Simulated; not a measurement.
# Ga: response to strain, part 2 of 2

Aim: deform Ga (equal xx and yy strain of -1 %) and compute stress, forces and field gradients with LAPW, PAW and all-electron datasets made for the crystal.

DFT PBE; a database cell (COD). «Crystal datasets» are all-electron PAW datasets made for this crystal. Earlier steps stand in the parts before.

### 5 All-electron PAW on datasets made for the crystal

Contents of input.yaml:

```yaml
crystal:
  lattice:
    - [2.2327965, -3.784176, 0.0]
    - [2.2327965, 3.784176, 0.0]
    - [0.0, 0.0, 4.5167]
  atoms:
    - { symbol: Ga, position: [0.1525, 0.8475, 0.0785] }
    - { symbol: Ga, position: [0.6525, 0.3475, 0.4215] }
    - { symbol: Ga, position: [0.8475, 0.1525, 0.9215] }
    - { symbol: Ga, position: [0.3475, 0.6525, 0.5785] }
kpoints:
  mp_grid: { grid: [9, 9, 8] }
scf:
  occupations: { method: fermi_dirac, width: 0.05 }
hamiltonian:
  xc: pbe
  pseudopotentials: { kind: all_electron, datasets: crystal }
output:
  forces: true
  stress: true
  eigenvalues: true
  efg: { contact_densities: true }
```

Command:

```
dft run input.yaml --threads 1 --pin off --max-ram 6144MiB --backend cpu --events-out ev --progress --plain --runs-dir out
```

Log:

```text
hamiltonian.pseudopotentials.datasets: crystal makes datasets for this crystal and solves the spheres of its atoms anew in each pass: cutoff 320.0 eV, the density's 1280.0 eV; for an error of 0.50 meV an atom under PBE, 2.0 meV for the cell; an energy difference from a run of another recipe may be off by several times the error for the cell, under r2SCAN by more, where some 0.1 meV an atom stays at smaller errors; Ga in spheres of 1.207 Å, 13 of its electrons in bands
Engine: dft
Pseudopotentials: kind: all_electron
Pseudopotential: Ga, paw, valence charge 13, recommended cutoff 320 eV (normal), Koelling and Harmon's equation, gaussian nucleus
Functional definition: PBE
  parameter kappa = 0.804
  parameter beta = 0.06672455060314922
  exchange = pbe_x(kappa = kappa, mu = beta*pi^2/3)
  correlation = pbe_c(beta = beta)
Crystal: 4 atoms, lattice volume = 76.326 Å³
Basis set: ecut = 320 eV, 1001 PW (Γ), exchange–correlation on 54×54×54 points (8 copies of the dense FFT grid, shifted against one another)
Bands: 32, of which v1, the nominal top of the filled ones, is band 26 counted from 1 (25 counted from 0)
Symmetry: 8 space group operations
Space group: Cmce (ITA 64), of the structure as read, at distance tolerance 4.2e-5 Å
k-points: 125 of 648
Non-local potential: Ga, projectors of the file, l = 0: 1, l = 1: 1, l = 2: 2
PAW form: soft (Blöchl's): semilocal exchange-correlation on the pseudo side does not see the compensation charge
PAW one-centre angular grid: Ga, 590 points (default); XC on its mesh's 1873 points in the sphere
Initial density: superposition of atomic densities (neutral atoms: chi_scale 0, normalization atom)
Initial wavefunctions: pseudopotential atomic-orbital guess
Functional: x = pbe(κ = 0.804, μ = 0.2195149727645171), c = pbe(β = 0.06672455060314922)
iter 1 solved again at ethr=1.04e-3 eV; its pass at ethr=1.00e-1 eV (dr2=5.40e-1 eV) is discarded
SCF iter   1: F=—  HF=-211599.370972 eV  |F-HF|=—  |Δ(HF+E_count)|=         —  Δρ=2.78e-2  dr2=5.07e-1  ethr=1.04e-3  ⟨swp⟩=3.4  Hψ=20099  notcnv=0
preconditioner: auto → Kerker (q_TF=auto, 2.559 Å⁻¹)  [metal: Δε(μ)=0.039 eV  Ē_g=15.770 eV  σ=0.050 eV  W_gap=0.19  n_scr=20 (ndim 8)  ℏωp=30.6 eV  f_vac=0.000  D(μ)=0.87/eV (n_scr^D=2)]
SCF iter   2: F=—  HF=-211599.316324 eV  |F-HF|=—  |Δ(HF+E_count)|=   5.46e-2  Δρ=1.77e-2  dr2=2.08e-1  ethr=9.74e-4  ⟨swp⟩=2.0  Hψ=7990  notcnv=0
SCF iter   3: F=—  HF=-211599.305152 eV  |F-HF|=—  |Δ(HF+E_count)|=   1.12e-2  Δρ=5.38e-3  dr2=2.08e-2  ethr=3.99e-4  ⟨swp⟩=2.0  Hψ=9267  notcnv=0  defer=3
SCF iter   4: F=—  HF=-211599.299430 eV  |F-HF|=—  |Δ(HF+E_count)|=   5.72e-3  Δρ=2.12e-3  dr2=3.94e-3  ethr=4.00e-5  ⟨swp⟩=3.0  Hψ=9860  notcnv=0  defer=2
SCF iter   5: F=—  HF=-211599.303545 eV  |F-HF|=—  |Δ(HF+E_count)|=   4.12e-3  Δρ=6.36e-4  dr2=4.73e-4  ethr=7.57e-6  ⟨swp⟩=3.0  Hψ=7940  notcnv=0  defer=1
SCF iter   6: F=—  HF=-211599.303660 eV  |F-HF|=—  |Δ(HF+E_count)|=   1.14e-4  Δρ=2.69e-4  dr2=1.11e-4  ethr=9.09e-7  ⟨swp⟩=3.0  Hψ=9130  notcnv=0  defer=1
SCF iter   7: F=—  HF=-211599.303687 eV  |F-HF|=—  |Δ(HF+E_count)|=   2.74e-5  Δρ=8.76e-5  dr2=1.27e-5  ethr=2.13e-7  ⟨swp⟩=3.0  Hψ=8108  notcnv=0
iter 8 solved again at ethr=4.77e-10 eV; its pass at ethr=2.44e-8 eV (dr2=2.48e-7 eV) is discarded
SCF iter   8: F=—  HF=-211599.303687 eV  |F-HF|=—  |Δ(HF+E_count)|=   2.91e-7  Δρ=2.27e-5  dr2=2.51e-7  ethr=4.77e-10  ⟨swp⟩=2.1  Hψ=17866  notcnv=0
SCF iter   9: F=-211599.303687 eV  HF=-211599.303687 eV  |F-HF|=5.54e-8  |Δ(HF+E_count)|=   1.31e-8  Δρ=7.72e-6  dr2=2.58e-8  ethr=4.77e-10  ⟨swp⟩=3.0  Hψ=7705  notcnv=0
SCF 1 converged in 9 iterations: F = -211599.303685 eV  dr2 = 2.58e-8
  Residual-converged pass: ⟨swp⟩=3.0  Hψ=10125  notcnv=0  max |occ|·‖R‖ = 6.2e-6 eV (tolerance 6.7e-6 eV)  dr2=2.64e-8  dr2_onsite=6.87e-8  max |Δocc| = 1.4e-9
SCF converged after 9 iterations
Free energy (F): -211599.303685 eV
Harris-Foulkes:  -211599.303685 eV  (|F-HF|=5.54e-8)
Internal energy: -211599.296386 eV  (E = F + TS)
E sigma→0 (E₀):  -211599.300035 eV
Entropy (-TS):   -0.007299 eV (-1.825 meV/atom)
Past the cutoff: the bands carry plane waves up to 1.75 times it, of which those up to 1.5 times it add -0.000284 eV an atom, each by itself; the spheres take 0.000456 eV an atom off the energy for waves past 1.75 times it
By the cutoff:   a pressure is off by up to 0.009 GPa (1.2 times the spheres' own share and the shells' term, over an atom's volume, and 0.004 GPa: a bound that held against runs at twice the plane waves)
Past the cutoffs: a stress includes 0.0013 GPa for waves and charges beyond them, in addition to the slope of what the spheres take
In the spheres:  the bands' charges fall short by 4.3e-7 e at most (sound up to 1e-3)
Fermi energy:    11.440906 eV
--- Per-component energies (eV) ---
  The terms above E_closure are by the made datasets' own strengths, without shells solved beside the bands.
--- Forces (eV/Å), atoms counted from 1 ---
  atom   1  Ga    -0.00000000    -0.46675745     0.13623995
  atom   2  Ga    -0.00000000    -0.46675745    -0.13623995
  atom   3  Ga     0.00000000     0.46675745    -0.13623995
  atom   4  Ga     0.00000000     0.46675745     0.13623995
  max |Σ_I F_I| component: 0.00e0 eV/Å
--- Stress (GPa, compression-positive) ---
        2.539043       0.000000       0.000000
        0.000000       5.960542       0.000000
        0.000000       0.000000       2.343759
  P = ⅓ Tr σ = 3.6144 GPa (36.144 kbar)
--- PAW observables at the nuclei: V_zz in 10²¹ V/m², potentials from the cell's mean, atoms counted from 1 ---
  atom   1  Ga V_zz =    -5.582251   η = 0.0870   by run symmetry: allowed
            electrostatic potential = -4132.653769 V   contact ρ = 187501.092474 e/Å³
  atom   2  Ga V_zz =    -5.582251   η = 0.0870   by run symmetry: allowed
            electrostatic potential = -4132.653769 V   contact ρ = 187501.092474 e/Å³
  atom   3  Ga V_zz =    -5.582251   η = 0.0870   by run symmetry: allowed
            electrostatic potential = -4132.653769 V   contact ρ = 187501.092474 e/Å³
  atom   4  Ga V_zz =    -5.582251   η = 0.0870   by run symmetry: allowed
            electrostatic potential = -4132.653769 V   contact ρ = 187501.092474 e/Å³
--- Band table (eV; the first three rows and the last of 125) ---
  k-point 0: bands = ["-3.7364", "-3.7308", "-3.7293", "-3.7060", "-3.6460", "-3.6110", "-3.5652", "-3.5003", "-3.4927", "-3.4639", "-3.4594", "-3.4465", "-3.4391", "-3.4240", "-3.3748", "-3.3213", "-3.2601", "-3.2448", "-3.2347", "-3.1296", "0.2269", "7.0075", "7.6442", "9.8604", "9.9078", "10.5646", "12.3608", "12.4204", "12.5116"]
  k-point 1: bands = ["-3.7511", "-3.7214", "-3.7117", "-3.7096", "-3.6456", "-3.6095", "-3.5677", "-3.5339", "-3.4855", "-3.4819", "-3.4606", "-3.4317", "-3.4156", "-3.4148", "-3.3895", "-3.3083", "-3.2600", "-3.2446", "-3.2359", "-3.1359", "0.3432", "5.7493", "8.9158", "9.9781", "10.0122", "10.6453", "12.2426", "12.4618", "12.8702"]
  k-point 2: bands = ["-3.7550", "-3.7175", "-3.7001", "-3.6986", "-3.6435", "-3.6158", "-3.5679", "-3.5547", "-3.5187", "-3.5106", "-3.4311", "-3.4206", "-3.4171", "-3.4149", "-3.3602", "-3.2860", "-3.2593", "-3.2457", "-3.2393", "-3.1549", "0.6923", "4.3466", "10.2545", "10.3242", "10.3242", "10.8667", "12.2494", "12.4941", "13.2752"]
  k-point 124: bands = ["-3.7687", "-3.7687", "-3.6992", "-3.6992", "-3.6666", "-3.6666", "-3.5981", "-3.5981", "-3.4762", "-3.4762", "-3.4065", "-3.4065", "-3.3593", "-3.3593", "-3.3369", "-3.3369", "-3.2420", "-3.2420", "-3.1931", "-3.1931", "3.7506", "3.7506", "5.9936", "5.9936", "10.1945", "10.1945", "10.6278", "10.6278", "17.8165"]
```

It took 50 s on 1 thread of Arm Neoverse V1, shared host; peak memory 0.95 GiB.

This run gives: pressure 3.61 GPa; no gap; largest force 0.486 eV/Å; Vzz Ga1 -5.58 (η = 0.09) (10²¹ V/m²).

### 6 Side by side

Stress (GPa, compression positive):

```
          method    xx    yy    zz    yz    xz    xy
            LAPW  2.54  5.96  2.35  0.00  0.00  0.00
             PAW  2.52  5.95  2.32  0.00  0.00  0.00
crystal datasets  2.54  5.96  2.34  0.00  0.00  0.00
```

Forces (eV/Å):

```
atom  LAPW x  LAPW y  LAPW z  PAW x   PAW y   PAW z  crystal datasets x  crystal datasets y  crystal datasets z
 Ga1   0.000  -0.466   0.136  0.000  -0.468   0.137               0.000              -0.467               0.136
 Ga2   0.000  -0.466  -0.136  0.000  -0.468  -0.137               0.000              -0.467              -0.136
 Ga3   0.000   0.466  -0.136  0.000   0.468  -0.137               0.000               0.467              -0.136
 Ga4   0.000   0.466   0.136  0.000   0.468   0.137               0.000               0.467               0.136
```

```
          method  pressure (GPa)  largest force (eV/Å)  Vzz Ga1 (10²¹ V/m²)  SCF cycles, all passes
            LAPW            3.62                 0.486                    –                       7
             PAW            3.60                 0.488                -5.56                       7
crystal datasets            3.61                 0.486                -5.58                       9
```

### 7 What came out

This closing draws on all 2 parts.

| quantity | value |
| --- | --- |
| pressure | LAPW 3.62, PAW 3.60, crystal datasets 3.61 GPa |
| largest shear or deviatoric stress (LAPW) | 2.34 GPa |

In words: The largest part of the stress beyond the pressure is 2.34 GPa in size, in the yy component; the atoms are carried along and not relaxed. No run of the undeformed cell stands beside it, so the pressure holds what the given cell had before the change. PAW: stress within 0.03 GPa of LAPW, forces within 2 meV/Å. Crystal datasets: stress within 0.01 GPa of LAPW, forces within 1 meV/Å.
